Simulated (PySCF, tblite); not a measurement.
**C5H15ClSi2: infrared bands and NMR shifts**

Aim: predict the infrared bands and NMR shifts of C5H15ClSi2 (`C[Si](C)(C)[Si](C)(C)Cl`).

Computed with tblite 0.8.0 and PySCF 2.14.0, with density-fitted response routines of our own, on a single molecule in the gas phase. Atoms are numbered from 0 throughout.

## 1. Starting geometry

23 atoms, charge 0, multiplicity 1; geometry from: GFN2-xTB.

Bonds of the start (Å): C0–Si1 1.91, Si1–C2 1.91, Si1–C3 1.91, Si1–Si4 2.35, Si4–C5 1.91, Si4–C6 1.91, Si4–Cl7 2.06, C0–H8 1.09, C0–H9 1.09, C0–H10 1.09, C2–H11 1.09, C2–H12 1.09, C2–H13 1.09, C3–H14 1.09, C3–H15 1.09, C3–H16 1.09, C5–H17 1.09, C5–H18 1.09, C5–H19 1.09, C6–H20 1.09, C6–H21 1.09, C6–H22 1.09.

## 2. Harmonic vibrations with GFN2-xTB

Job settings and geometry (Å):

```
{"job": {"kind": "ir", "xc": "GFN2-xTB", "basis": "xTB"}, "charge": 0, "multiplicity": 1}
C     -1.579703     1.477236    -1.318991
Si    -0.964247     0.136126    -0.102744
C     -1.165429     0.810232     1.676392
C     -2.094100    -1.395352    -0.289001
Si     1.289007    -0.399538    -0.474262
C      2.447062     1.111796    -0.310931
C      1.936828    -1.748052     0.714989
Cl     1.589379    -1.135184    -2.372792
H     -1.483980     1.143707    -2.348035
H     -2.624630     1.723278    -1.150632
H     -1.008249     2.395537    -1.219528
H     -0.859423     0.076868     2.416430
H     -2.198383     1.071359     1.886210
H     -0.567326     1.702792     1.833551
H     -3.138430    -1.146722    -0.120548
H     -2.014509    -1.819314    -1.285688
H     -1.826523    -2.174316     0.419048
H      2.387646     1.540182     0.684939
H      2.179697     1.890248    -1.019662
H      3.484933     0.845976    -0.495117
H      2.979388    -1.988484     0.522582
H      1.859353    -1.423984     1.748296
H      1.366885    -2.667407     0.615573
```

**Question.** This job is followed by: GIAO PBE0/pcSseg-1 NMR shielding, non-relativistic, gas phase. What will the session give for the following? strongest single infrared mode (GFN2-xTB); zero-point energy (GFN2-xTB); ¹³C shifts against TMS (PBE0/pcSseg-1, means over atoms taken as alike); ¹H shifts against TMS (PBE0/pcSseg-1, means over atoms taken as alike); ²⁹Si shifts against TMS (PBE0/pcSseg-1); ³⁵Cl shifts against HCl (PBE0/pcSseg-1).

The runs gave:

| quantity | value |
| --- | --- |
| strongest single infrared mode (GFN2-xTB) | 826 cm⁻¹, 290 km/mol |
| zero-point energy (GFN2-xTB) | 117.0 kcal/mol |
| ¹³C shifts against TMS (PBE0/pcSseg-1, means over atoms taken as alike) | 4.7, -2.2 ppm |
| ¹H shifts against TMS (PBE0/pcSseg-1, means over atoms taken as alike) | 0.36, 0.11 ppm |
| ²⁹Si shifts against TMS (PBE0/pcSseg-1) | 22.5, -20.1 ppm |
| ³⁵Cl shifts against HCl (PBE0/pcSseg-1) | -23 ppm |
| measured, and computed on the same scale | Si4 δ 22.9, 22.5; Si1 δ -18.2, -20.1 ppm |

No mode is imaginary among the 63: a minimum at this level. The strongest single mode, at 826 cm⁻¹, has its largest shares on H17, H21, H19 and H20 (the list is cut at 4 atoms). GFN2-xTB is a fitted tight-binding method: band positions and strengths are rough. Its intensities can rank the bands wrongly. Against the measured ²⁹Si shifts the unscaled results are off by 1.1 ppm on average (signed mean -1.1, 2 signals). Vibration, temperature and solvent are missing from the calculation, and it holds one conformer, so part of the miss against the measured shifts is not the functional's.

**Sources of the measured values.**

U. Herzog, Habilitationsschrift, TU Bergakademie Freiberg, 2002/2003 reports, for a solution: ²⁹Si shift of Si4 against TMS 22.9 ppm; ²⁹Si shift of Si1 against TMS -18.2 ppm.

One of the runs behind this, the PBE0/pcSseg-1 NMR shielding run (23 atoms in its input), took 58 s (wall time) on one thread (processor not recorded).
